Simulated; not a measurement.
# W: properties of a relaxed candidate, part 2 of 4

The task, for W: compute bands, density of states and charges, see how the gap depends on the level of theory and measure the bulk modulus from energies at several volumes.

DFT PBE, scalar-relativistic, plane waves, PAW. Earlier steps stand in the parts before.

### 6 Point at V/V0 = 0.97

File input.yaml:

```yaml
crystal:
  lattice:
    - [0.0, 2.228594882, 2.2284135312]
    - [1.5757571582, 0.0, 2.2284135312]
    - [1.5757571582, 2.228594882, 0.0]
  atoms:
    - { symbol: W, position: [0.0, 0.0, 0.0] }
basis:
  ecutwfc: 420
kpoints:
  mp_grid: { grid: [24, 24, 24] }
hamiltonian:
  xc: pbe
scf:
  occupations: { method: gaussian, width: 0.1 }
output:
  forces: true
  stress: true
  eigenvalues: true
relax:
  adjacent_minimum: "off"
  f_tol: 0.01
  max_steps: 30
  cell: { stress_tol: 0.1, fix: [volume] }
```

Command:

```console
> dft run input.yaml --threads 1 --pin off --max-ram 2560MiB --backend cpu --events-out ev --progress --plain --runs-dir out
```

The program printed:

```text
Warning: RAYON_NUM_THREADS=1 ignored (pool sized by the plan → 1); use --threads N
Engine: dft, aarch64-unknown-linux-gnu
Pseudopotentials: kind: paw
Pseudopotential: W, paw, valence charge 14, recommended cutoff 420 eV (normal), W.paw
Functional definition: PBE
  parameter kappa = 0.804
  parameter beta = 0.06672455060314922
  exchange = pbe_x(kappa = kappa, mu = beta*pi^2/3)
  correlation = pbe_c(beta = beta)
Crystal: 1 atoms, lattice volume = 15.651 Å³
Basis set: ecut = 420 eV, 321 PW (Γ), exchange–correlation on 48×40×40 points (8 copies of the dense FFT grid, shifted against one another)
Bands: 11, of which v1, the nominal top of the filled ones, is band 7 counted from 1 (6 counted from 0)
Symmetry: 8 space group operations
Space group: Fmmm (ITA 69), of the structure as read, at distance tolerance 2.5e-5 Å
k-points: 1963 of 13824
Non-local potential: W, projectors of the file, l = 0: 3, l = 1: 2, l = 2: 2, l = 3: 1
PAW form: soft (Blöchl's): semilocal exchange-correlation on the pseudo side does not see the compensation charge
PAW one-centre angular grid: W, 590 points (default); XC on 64 Gauss nodes
Initial density: superposition of atomic densities (neutral atoms: chi_scale 0, normalization atom), corrected by the library's trained network
Initial wavefunctions: pseudopotential atomic-orbital guess
Functional: x = pbe(κ = 0.804, μ = 0.2195149727645171), c = pbe(β = 0.06672455060314922)
SCF iter   1: F=—  HF=-10384.811387 eV  |F-HF|=—  |Δ(HF+E_count)|=         —  Δρ=1.65e-3  dr2=1.31e-4  ethr=1.77e-3  ⟨swp⟩=5.0  Hψ=113314  notcnv=0
preconditioner: auto → none  [metal: Δε(μ)=0.008 eV  Ē_g=9.181 eV  σ=0.100 eV  W_gap=0.05  n_scr=0 (ndim 8)  ℏωp=23.0 eV  f_vac=0.000  D(μ)=0.39/eV (n_scr^D=0)]
SCF iter   2: F=—  HF=-10384.811122 eV  |F-HF|=—  |Δ(HF+E_count)|=   2.65e-4  Δρ=8.63e-4  dr2=3.50e-5  ethr=9.37e-7  ⟨swp⟩=2.4  Hψ=49853  notcnv=0
SCF iter   3: F=—  HF=-10384.811152 eV  |F-HF|=—  |Δ(HF+E_count)|=   3.04e-5  Δρ=2.32e-4  dr2=6.75e-6  ethr=2.50e-7  ⟨swp⟩=2.0  Hψ=33690  notcnv=0
SCF iter   4: F=—  HF=-10384.811150 eV  |F-HF|=—  |Δ(HF+E_count)|=   2.30e-6  Δρ=1.43e-4  dr2=2.11e-6  ethr=4.82e-8  ⟨swp⟩=2.0  Hψ=30596  notcnv=0
SCF iter   5: F=—  HF=-10384.811149 eV  |F-HF|=—  |Δ(HF+E_count)|=   6.84e-7  Δρ=7.68e-5  dr2=7.01e-7  ethr=1.50e-8  ⟨swp⟩=1.1  Hψ=23193  notcnv=0
SCF iter   6: F=-10384.811149 eV  HF=-10384.811149 eV  |F-HF|=3.56e-8  |Δ(HF+E_count)|=   3.10e-7  Δρ=1.88e-5  dr2=4.24e-8  ethr=7.14e-10  ⟨swp⟩=3.0  Hψ=83599  notcnv=0
SCF 1 converged in 6 iterations: F = -10384.811149 eV  dr2 = 4.24e-8
relax step   1: F+E_penalty+E_count = -10384.81114866 eV  Δ(F+E_penalty+E_count) = +0.000e0 eV  max|allowed force component| = 0.000e0 eV/Å  Δτ_max = 0.0000 Å  P = +9.831 GPa  Ω = 15.651 Å³  fix = [volume]  reactions: volume +9.831 GPa  (6 SCF iters, dr2 threshold 1.00e-7 eV, accepted)
Initial density: handed on by an earlier stage of this run
Initial wavefunctions: pseudopotential atomic-orbital guess (no wavefunctions were taken with the density)
iter 1 solved again at ethr=5.36e-8 eV; its pass at ethr=3.10e-3 eV (dr2=7.50e-6 eV) is discarded
SCF iter   1: F=—  HF=-10384.811149 eV  |F-HF|=—  |Δ(HF+E_count)|=         —  Δρ=1.87e-5  dr2=4.25e-8  ethr=5.36e-8  ⟨swp⟩=3.0  Hψ=174126  notcnv=0
preconditioner: auto → none  [metal: Δε(μ)=0.008 eV  Ē_g=9.184 eV  σ=0.100 eV  W_gap=0.04  n_scr=0 (ndim 8)  ℏωp=23.0 eV  f_vac=0.000  D(μ)=0.39/eV (n_scr^D=0)]
SCF iter   2: F=—  HF=-10384.811149 eV  |F-HF|=—  |Δ(HF+E_count)|=   1.89e-8  Δρ=4.46e-6  dr2=1.05e-9  ethr=3.03e-10  ⟨swp⟩=2.0  Hψ=33039  notcnv=0
SCF iter   3: F=—  HF=-10384.811149 eV  |F-HF|=—  |Δ(HF+E_count)|=  3.91e-10  Δρ=1.29e-6  dr2=5.96e-11  ethr=1.00e-12  ⟨swp⟩=6.1  Hψ=98335  notcnv=0
SCF iter   4: F=-10384.811149 eV  HF=-10384.811149 eV  |F-HF|=1.82e-12  |Δ(HF+E_count)|=  2.55e-11  Δρ=6.53e-8  dr2=9.73e-14  ethr=1.00e-12  ⟨swp⟩=4.0  Hψ=64415  notcnv=0
SCF 2 converged in 4 iterations: F = -10384.811149 eV  dr2 = 9.73e-14
relax step   2: F+E_penalty+E_count = -10384.81114868 eV  Δ(F+E_penalty+E_count) = -1.516e-8 eV  max|allowed force component| = 0.000e0 eV/Å  Δτ_max = 0.0000 Å  P = +9.829 GPa  Ω = 15.651 Å³  fix = [volume]  reactions: volume +9.829 GPa  stress off target by 1.56e-2 GPa on what of the cell is left free  SCF on the basis re-selected at this cell (its energy is not comparable with the rows above)  (4 SCF iters)
basis re-selected at this cell: Δ(F+E_penalty+E_count) = -1.516e-8 eV, ΔP = -0.001 GPa vs the last step (what re-selecting the basis moved, of the pressure what is left beyond the Pulay correction that the steps carried, after the strain that the cell walked since its last selection, with what the two solves' SCF thresholds leave and, on support functions, any second-order correction that the steps lacked; it is no measure of the basis error at this ecutwfc). This SCF's stress stands 1.56e-2 GPa from its target on what of the cell is left free (relax.cell.stress_tol is 1.00e-1 GPa) and its largest allowed force component is 0.00e0 eV/Å (relax.f_tol is 1.00e-2 eV/Å): within both
SCF converged after 4 iterations
Free energy (F): -10384.811149 eV
Harris-Foulkes:  -10384.811149 eV  (|F-HF|=1.82e-12)
Internal energy: -10384.809196 eV  (E = F + TS)
E sigma→0 (E₀):  -10384.810173 eV
Entropy (-TS):   -0.001952 eV (-1.952 meV/atom)
Fermi energy:    22.999451 eV
--- Per-component energies (eV) ---
  E_band       = -76.932174
  E_kinetic    = 451.078877
  E_local      = -589.675269  (includes V_loc(G=0)·N_el)
  E_nonlocal   = 0.391744
  E_hartree    = 212.823127
  E_xc         = -267.373244
  E_vxc        = -239.361951  (∫ρ·V_xc dr)
  E_paw        = -8562.524257  (= ΣΔE_a)
  E_vpaw       = -125.011770  (= ΣTr[D̂ρ^β])
  E_aug_tail   = -0.000055  (compensation charges beyond the density's cutoff)
  E_ewald      = -1629.530120
  E_smearing   = -0.001952  (= −TS)
  E_closure    = -0.000000  (closes the sum)
  Σ components = -10384.811149   (vs F -10384.811149, Δ=0.00e0)
--- Forces (eV/Å), atoms counted from 1 ---
  atom   1  W      0.00000000     0.00000000     0.00000000
  max |Σ_I F_I| component: 0.00e0 eV/Å
--- Stress (GPa, compression-positive) ---
        9.834145       0.000000       0.000000
        0.000000       9.813643       0.000000
        0.000000       0.000000       9.839898
  P = ⅓ Tr σ = 9.8292 GPa (98.292 kbar)
--- Band table (eV; the first three rows and the last of 1963) ---
  k-point 0: bands = ["-51.1423", "-14.7222", "-14.7221", "-14.7220", "13.2498", "21.6873", "21.6877", "21.6887", "25.2294", "25.2298", "37.4902"]
  k-point 1: bands = ["-51.1399", "-14.7471", "-14.7299", "-14.7222", "13.3359", "21.6350", "21.6774", "21.7710", "25.1413", "25.2300", "37.5659"]
  k-point 2: bands = ["-51.1328", "-14.8198", "-14.7525", "-14.7226", "13.5887", "21.4838", "21.6360", "22.0188", "24.9214", "25.2339", "37.7714"]
  k-point 1962: bands = ["-50.9993", "-16.0700", "-15.1590", "-14.7304", "16.5908", "19.3124", "23.6863", "25.1328", "26.1328", "29.2158", "34.2402"]
--- Relaxed structure (1 steps of the walk, 1 accepted, 1 SCFs on fresh bases) ---
  F+E_penalty+E_count = -10384.81114868 eV   max|allowed force component| = 0.000e0 eV/Å   (the final SCF, on the basis selected at the relaxed cell)
  cell:  # Å, volume = 15.6511 Å³
    - [0.0, 2.228594882, 2.2284135312]
    - [1.5757571582, 0.0, 2.2284135312]
    - [1.5757571582, 2.228594882, 0.0]
  atoms:
    - { symbol: W, position: [0.0, 0.0, 0.0] }
```

Run time: 91 s. Hardware: 1 thread of Arm Neoverse N1, shared host; peak memory 0.67 GiB.

Relaxation path:

```csv
step,energy from step 1 (eV/cell),largest force component (eV/Å),pressure (GPa),volume (Å³)
1,0.0000,0.0000,9.83,15.65
2,0.0000,0.0000,9.83,15.65
```

Step 1 is the start. Step 2 repeats the geometry before it on a plane-wave basis chosen anew for that cell, so its energy need not be comparable with the rows above.

Lengths and angles in the start's conventional setting:

|  | before | after | change |
| --- | --- | --- | --- |
| a (Å) | 3.152 | 3.152 | 0.0 % |
| b (Å) | 3.152 | 3.152 | 0.0 % |
| c (Å) | 3.152 | 3.152 | 0.0 % |
| volume (Å³/atom) | 15.65 | 15.65 | 0.0 % |
| shortest distance (Å) | 2.729 | 2.729 | 0.0 % |
| space group (0.01 Å) | Im-3m | Im-3m | same |

### 7 The cell scaled to 1.03 of its volume

input.yaml: that of step 6 with these lines changed.

```diff
@@ -2,5 +2,5 @@
   lattice:
-    - [0.0, 2.228594882, 2.2284135312]
-    - [1.5757571582, 0.0, 2.2284135312]
-    - [1.5757571582, 2.228594882, 0.0]
+    - [0.0, 2.2736291341, 2.2734441187]
+    - [1.6075992152, 0.0, 2.2734441187]
+    - [1.6075992152, 2.2736291341, 0.0]
   atoms:
```

Command:

```console
> dft run input.yaml --threads 1 --pin off --max-ram 2560MiB --backend cpu --events-out ev --progress --plain --runs-dir out
```

The program printed, cut to the lines that bear on the results:

```text
[...]
relax step   2: F+E_penalty+E_count = -10384.81259874 eV  Δ(F+E_penalty+E_count) = -4.729e-11 eV  max|allowed force component| = 0.000e0 eV/Å  Δτ_max = 0.0000 Å  P = -8.418 GPa  Ω = 16.619 Å³  fix = [volume]  reactions: volume -8.418 GPa  stress off target by 1.32e-2 GPa on what of the [...]
SCF converged after 3 iterations
Free energy (F): -10384.812599 eV
[...]
E sigma→0 (E₀):  -10384.811677 eV
[...]
--- Relaxed structure (1 steps of the walk, 1 accepted, 1 SCFs on fresh bases) ---
  F+E_penalty+E_count = -10384.81259874 eV   max|allowed force component| = 0.000e0 eV/Å   (the final SCF, on the basis selected at the relaxed cell)
  cell:  # Å, volume = 16.6193 Å³
    - [0.0, 2.2736291341, 2.2734441187]
    - [1.6075992152, 0.0, 2.2734441187]
    - [1.6075992152, 2.2736291341, 0.0]
  atoms:
    - { symbol: W, position: [0.0, 0.0, 0.0] }
```

It took 92 s on 1 thread of Arm Neoverse N1, shared host; peak memory 0.69 GiB.

### 8 Point at V/V0 = 0.94

input.yaml: that of step 7 with these lines changed.

```diff
@@ -2,5 +2,5 @@
   lattice:
-    - [0.0, 2.2736291341, 2.2734441187]
-    - [1.6075992152, 0.0, 2.2734441187]
-    - [1.6075992152, 2.2736291341, 0.0]
+    - [0.0, 2.2053786637, 2.2051992021]
+    - [1.5593418274, 0.0, 2.2051992021]
+    - [1.5593418274, 2.2053786637, 0.0]
   atoms:
```

Command:

```console
> dft run input.yaml --threads 1 --pin off --max-ram 2560MiB --backend cpu --events-out ev --progress --plain --runs-dir out
```

The program printed:

```text
Warning: RAYON_NUM_THREADS=1 ignored (pool sized by the plan → 1); use --threads N
[... 8 set-up lines as earlier in the session ...]
Crystal: 1 atoms, lattice volume = 15.167 Å³
Basis set: ecut = 420 eV, 321 PW (Γ), exchange–correlation on 48×40×40 points (8 copies of the dense FFT grid, shifted against one another)
Bands: 11, of which v1, the nominal top of the filled ones, is band 7 counted from 1 (6 counted from 0)
[... 2 set-up lines as earlier in the session ...]
k-points: 1963 of 13824
[... 6 set-up lines as earlier in the session ...]
SCF iter   1: F=—  HF=-10384.764817 eV  |F-HF|=—  |Δ(HF+E_count)|=         —  Δρ=1.74e-3  dr2=1.42e-4  ethr=1.77e-3  ⟨swp⟩=5.0  Hψ=113279  notcnv=0
preconditioner: auto → none  [metal: Δε(μ)=0.035 eV  Ē_g=9.485 eV  σ=0.100 eV  W_gap=0.19  n_scr=0 (ndim 8)  ℏωp=23.4 eV  f_vac=0.000  D(μ)=0.38/eV (n_scr^D=0)]
SCF iter   2: F=—  HF=-10384.764582 eV  |F-HF|=—  |Δ(HF+E_count)|=   2.35e-4  Δρ=9.07e-4  dr2=3.78e-5  ethr=1.01e-6  ⟨swp⟩=2.5  Hψ=50197  notcnv=0
SCF iter   3: F=—  HF=-10384.764611 eV  |F-HF|=—  |Δ(HF+E_count)|=   2.88e-5  Δρ=2.61e-4  dr2=8.34e-6  ethr=2.70e-7  ⟨swp⟩=2.0  Hψ=34889  notcnv=0
SCF iter   4: F=—  HF=-10384.764608 eV  |F-HF|=—  |Δ(HF+E_count)|=   2.55e-6  Δρ=1.73e-4  dr2=3.28e-6  ethr=5.96e-8  ⟨swp⟩=1.0  Hψ=21512  notcnv=0
SCF iter   5: F=—  HF=-10384.764607 eV  |F-HF|=—  |Δ(HF+E_count)|=   1.19e-6  Δρ=8.23e-5  dr2=8.10e-7  ethr=2.34e-8  ⟨swp⟩=2.0  Hψ=31773  notcnv=0
SCF iter   6: F=-10384.764607 eV  HF=-10384.764607 eV  |F-HF|=3.94e-8  |Δ(HF+E_count)|=   3.68e-7  Δρ=1.99e-5  dr2=4.70e-8  ethr=7.14e-10  ⟨swp⟩=3.2  Hψ=85265  notcnv=0
SCF 1 converged in 6 iterations: F = -10384.764607 eV  dr2 = 4.70e-8
relax step   1: F+E_penalty+E_count = -10384.76460655 eV  Δ(F+E_penalty+E_count) = +0.000e0 eV  max|allowed force component| = 0.000e0 eV/Å  Δτ_max = 0.0000 Å  P = +21.273 GPa  Ω = 15.167 Å³  fix = [volume]  reactions: volume +21.273 GPa  (6 SCF iters, dr2 threshold 1.00e-7 eV, accepted)
[... 2 set-up lines as earlier in the session ...]
iter 1 solved again at ethr=6.45e-8 eV; its pass at ethr=3.10e-3 eV (dr2=9.03e-6 eV) is discarded
SCF iter   1: F=—  HF=-10384.764606 eV  |F-HF|=—  |Δ(HF+E_count)|=         —  Δρ=1.99e-5  dr2=4.77e-8  ethr=6.45e-8  ⟨swp⟩=3.0  Hψ=172916  notcnv=0
preconditioner: auto → none  [metal: Δε(μ)=0.034 eV  Ē_g=9.487 eV  σ=0.100 eV  W_gap=0.19  n_scr=0 (ndim 8)  ℏωp=23.4 eV  f_vac=0.000  D(μ)=0.38/eV (n_scr^D=0)]
SCF iter   2: F=—  HF=-10384.764607 eV  |F-HF|=—  |Δ(HF+E_count)|=   4.29e-7  Δρ=4.48e-6  dr2=1.12e-9  ethr=3.40e-10  ⟨swp⟩=2.0  Hψ=33572  notcnv=0
SCF iter   3: F=—  HF=-10384.764607 eV  |F-HF|=—  |Δ(HF+E_count)|=  4.20e-10  Δρ=1.24e-6  dr2=5.20e-11  ethr=1.00e-12  ⟨swp⟩=6.2  Hψ=99320  notcnv=0
SCF iter   4: F=-10384.764607 eV  HF=-10384.764607 eV  |F-HF|=3.64e-12  |Δ(HF+E_count)|=  1.46e-11  Δρ=7.68e-8  dr2=1.40e-13  ethr=1.00e-12  ⟨swp⟩=4.0  Hψ=66729  notcnv=0
SCF 2 converged in 4 iterations: F = -10384.764607 eV  dr2 = 1.40e-13
relax step   2: F+E_penalty+E_count = -10384.76460656 eV  Δ(F+E_penalty+E_count) = -1.662e-8 eV  max|allowed force component| = 0.000e0 eV/Å  Δτ_max = 0.0000 Å  P = +21.271 GPa  Ω = 15.167 Å³  fix = [volume]  reactions: volume +21.271 GPa  stress off target by 1.72e-2 GPa on what of the cell is left free  SCF on the basis re-selected at this cell (its energy is not comparable with the rows above)  (4 SCF iters)
basis re-selected at this cell: Δ(F+E_penalty+E_count) = -1.662e-8 eV, ΔP = -0.001 GPa vs the last step (what re-selecting the basis moved, of the pressure what is left beyond the Pulay correction that the steps carried, after the strain that the cell walked since its last selection, with what the two solves' SCF thresholds leave and, on support functions, any second-order correction that the steps lacked; it is no measure of the basis error at this ecutwfc). This SCF's stress stands 1.72e-2 GPa from its target on what of the cell is left free (relax.cell.stress_tol is 1.00e-1 GPa) and its largest allowed force component is 0.00e0 eV/Å (relax.f_tol is 1.00e-2 eV/Å): within both
SCF converged after 4 iterations
Free energy (F): -10384.764607 eV
Harris-Foulkes:  -10384.764607 eV  (|F-HF|=3.64e-12)
Internal energy: -10384.762689 eV  (E = F + TS)
E sigma→0 (E₀):  -10384.763648 eV
Entropy (-TS):   -0.001918 eV (-1.918 meV/atom)
Fermi energy:    23.841938 eV
--- Per-component energies (eV) ---
  E_band       = -65.733045
  E_kinetic    = 452.793428
  E_local      = -567.847304  (includes V_loc(G=0)·N_el)
  E_nonlocal   = 0.584198
  E_hartree    = 207.020414
  E_xc         = -267.942177
  E_vxc        = -240.116581  (∫ρ·V_xc dr)
  E_paw        = -8562.686858  (= ΣΔE_a)
  E_vpaw       = -125.187547  (= ΣTr[D̂ρ^β])
  E_aug_tail   = -0.000060  (compensation charges beyond the density's cutoff)
  E_ewald      = -1646.684329
  E_smearing   = -0.001918  (= −TS)
  E_closure    = -0.000000  (closes the sum)
  Σ components = -10384.764607   (vs F -10384.764607, Δ=0.00e0)
--- Forces (eV/Å), atoms counted from 1 ---
  atom   1  W      0.00000000     0.00000000     0.00000000
  max |Σ_I F_I| component: 3.94e-31 eV/Å
--- Stress (GPa, compression-positive) ---
       21.276611       0.000000       0.000000
        0.000000      21.254105       0.000000
        0.000000       0.000000      21.283060
  P = ⅓ Tr σ = 21.2713 GPa (212.713 kbar)
--- Band table (eV; the first three rows and the last of 1963) ---
  k-point 0: bands = ["-50.2806", "-13.8078", "-13.8076", "-13.8075", "13.9021", "22.4549", "22.4553", "22.4564", "26.1264", "26.1268", "38.3846"]
  k-point 1: bands = ["-50.2778", "-13.8355", "-13.8162", "-13.8078", "13.9917", "22.4000", "22.4444", "22.5422", "26.0326", "26.1268", "38.4644"]
  k-point 2: bands = ["-50.2697", "-13.9165", "-13.8412", "-13.8083", "14.2545", "22.2413", "22.4009", "22.8008", "25.7996", "26.1302", "38.6820"]
  k-point 1962: bands = ["-50.1163", "-15.3008", "-14.2886", "-13.8182", "17.2039", "19.9778", "24.6327", "26.0520", "27.0924", "30.3320", "35.3659"]
--- Relaxed structure (1 steps of the walk, 1 accepted, 1 SCFs on fresh bases) ---
  F+E_penalty+E_count = -10384.76460656 eV   max|allowed force component| = 0.000e0 eV/Å   (the final SCF, on the basis selected at the relaxed cell)
  cell:  # Å, volume = 15.1671 Å³
    - [0.0, 2.2053786637, 2.2051992021]
    - [1.5593418274, 0.0, 2.2051992021]
    - [1.5593418274, 2.2053786637, 0.0]
  atoms:
    - { symbol: W, position: [0.0, 0.0, 0.0] }
```

Run time: 89 s. Hardware: 1 thread of Arm Neoverse N1, shared host; peak memory 0.66 GiB.

Step by step:

| step | energy from step 1 (eV/cell) | largest force component (eV/Å) | pressure (GPa) | volume (Å³) |
| --- | --- | --- | --- | --- |
| 1 | 0.0000 | 0.0000 | 21.27 | 15.17 |
| 2 | 0.0000 | 0.0000 | 21.27 | 15.17 |

Step 1 is the start. Step 2 repeats the geometry before it on a plane-wave basis chosen anew for that cell, so its energy need not be comparable with the rows above.

Lengths and angles in the start's conventional setting:

|  | before | after | change |
| --- | --- | --- | --- |
| a (Å) | 3.119 | 3.119 | 0.0 % |
| b (Å) | 3.119 | 3.119 | 0.0 % |
| c (Å) | 3.119 | 3.119 | 0.0 % |
| volume (Å³/atom) | 15.17 | 15.17 | 0.0 % |
| shortest distance (Å) | 2.701 | 2.701 | 0.0 % |
| space group (0.01 Å) | Im-3m | Im-3m | same |

### 9 Changed: dr2_threshold 1.0e-05

input.yaml: that of step 8 with these lines changed.

```diff
@@ -15,6 +15,7 @@
   occupations: { method: gaussian, width: 0.1 }
+  convergence: { dr2_threshold: 1.0e-05 }
 output:
   forces: true
+  eigenvalues: true
   stress: true
-  eigenvalues: true
 relax:
```

Command:

```console
> dft run input.yaml --threads 1 --pin off --max-ram 2560MiB --backend cpu --events-out ev --progress --plain --runs-dir out
```

The program printed, cut to the lines that bear on the results:

```text
Warning: scf.convergence.dr2_threshold = 1e-5 eV is looser than this run's default, which is 1e-7 eV or tighter. The error in the forces grows as the threshold's square root, so leave the key out unless less accurate forces are enough
Warning: relax.cell: scf.convergence.dr2_threshold = 1e-5 eV is looser than the 4e-10 eV advised for a relaxation that steers and ends on the stress (1e-10 eV for each atom of the cell: 1, times the square of relax.cell.stress_tol = 0.1 GPa over its default 0.05). What an SCF threshold [...]
Warning: RAYON_NUM_THREADS=1 ignored (pool sized by the plan → 1); use --threads N
[...]
[... 1 set-up line as earlier in the session ...]
[...]
       21.276652       0.000000       0.000000
        0.000000      21.254210       0.000000
        0.000000       0.000000      21.283079
  P = ⅓ Tr σ = 21.2713 GPa (212.713 kbar)
--- Band table (eV; the first three rows and the last of 1963) ---
  k-point 0: bands = ["-50.2805", "-13.8077", "-13.8076", "-13.8075", "13.9021", "22.4549", "22.4553", "22.4564", "26.1264", "26.1268", "38.3846"]
[...]
--- Relaxed structure (1 steps of the walk, 1 accepted, 1 SCFs on fresh bases) ---
  F+E_penalty+E_count = -10384.76460656 eV   max|allowed force component| = 0.000e0 eV/Å   (the final SCF, on the basis selected at the relaxed cell)
  cell:  # Å, volume = 15.1671 Å³
    - [0.0, 2.2053786637, 2.2051992021]
    - [1.5593418274, 0.0, 2.2051992021]
    - [1.5593418274, 2.2053786637, 0.0]
  atoms:
    - { symbol: W, position: [0.0, 0.0, 0.0] }
```

Run time: 80 s. Hardware: 1 thread of Arm Neoverse N1, shared host; peak memory 0.65 GiB.

| run | ending | energy change | pressure (GPa) | gap (eV) | force (eV/Å) | cycles | time |
| --- | --- | --- | --- | --- | --- | --- | --- |
| step 8 | converged | 0 | 21.3 | 0.00 | 0.00 | - | 89 s |
| variant | converged | 0.0 meV/atom | 21.3 | 0.00 | 0.00 | - | 80 s |

Same state: the changed convergence setting leaves the energy within 0.5 meV/atom.

### 10 Point at V/V0 = 1.06

input.yaml: that of step 8 with these lines changed.

```diff
@@ -2,5 +2,5 @@
   lattice:
-    - [0.0, 2.2053786637, 2.2051992021]
-    - [1.5593418274, 0.0, 2.2051992021]
-    - [1.5593418274, 2.2053786637, 0.0]
+    - [0.0, 2.2954922939, 2.2953054994]
+    - [1.6230578483, 0.0, 2.2953054994]
+    - [1.6230578483, 2.2954922939, 0.0]
   atoms:
```

Command:

```console
> dft run input.yaml --threads 1 --pin off --max-ram 2560MiB --backend cpu --events-out ev --progress --plain --runs-dir out
```

The program printed, cut to the lines that bear on the results:

```text
[...]
relax step   2: F+E_penalty+E_count = -10384.77597632 eV  Δ(F+E_penalty+E_count) = -5.821e-11 eV  max|allowed force component| = 0.000e0 eV/Å  Δτ_max = 0.0000 Å  P = -15.638 GPa  Ω = 17.103 Å³  fix = [volume]  reactions: volume -15.638 GPa  stress off target by 1.21e-2 GPa on what of the [...]
SCF converged after 3 iterations
Free energy (F): -10384.775976 eV
[...]
E sigma→0 (E₀):  -10384.775088 eV
[...]
--- Relaxed structure (1 steps of the walk, 1 accepted, 1 SCFs on fresh bases) ---
  F+E_penalty+E_count = -10384.77597632 eV   max|allowed force component| = 0.000e0 eV/Å   (the final SCF, on the basis selected at the relaxed cell)
  cell:  # Å, volume = 17.1033 Å³
    - [0.0, 2.2954922939, 2.2953054994]
    - [1.6230578483, 0.0, 2.2953054994]
    - [1.6230578483, 2.2954922939, 0.0]
  atoms:
    - { symbol: W, position: [0.0, 0.0, 0.0] }
```

Run time: 94 s. Hardware: 1 thread of Arm Neoverse N1, shared host; peak memory 0.7 GiB.

(Continued in part 3 of 4.)
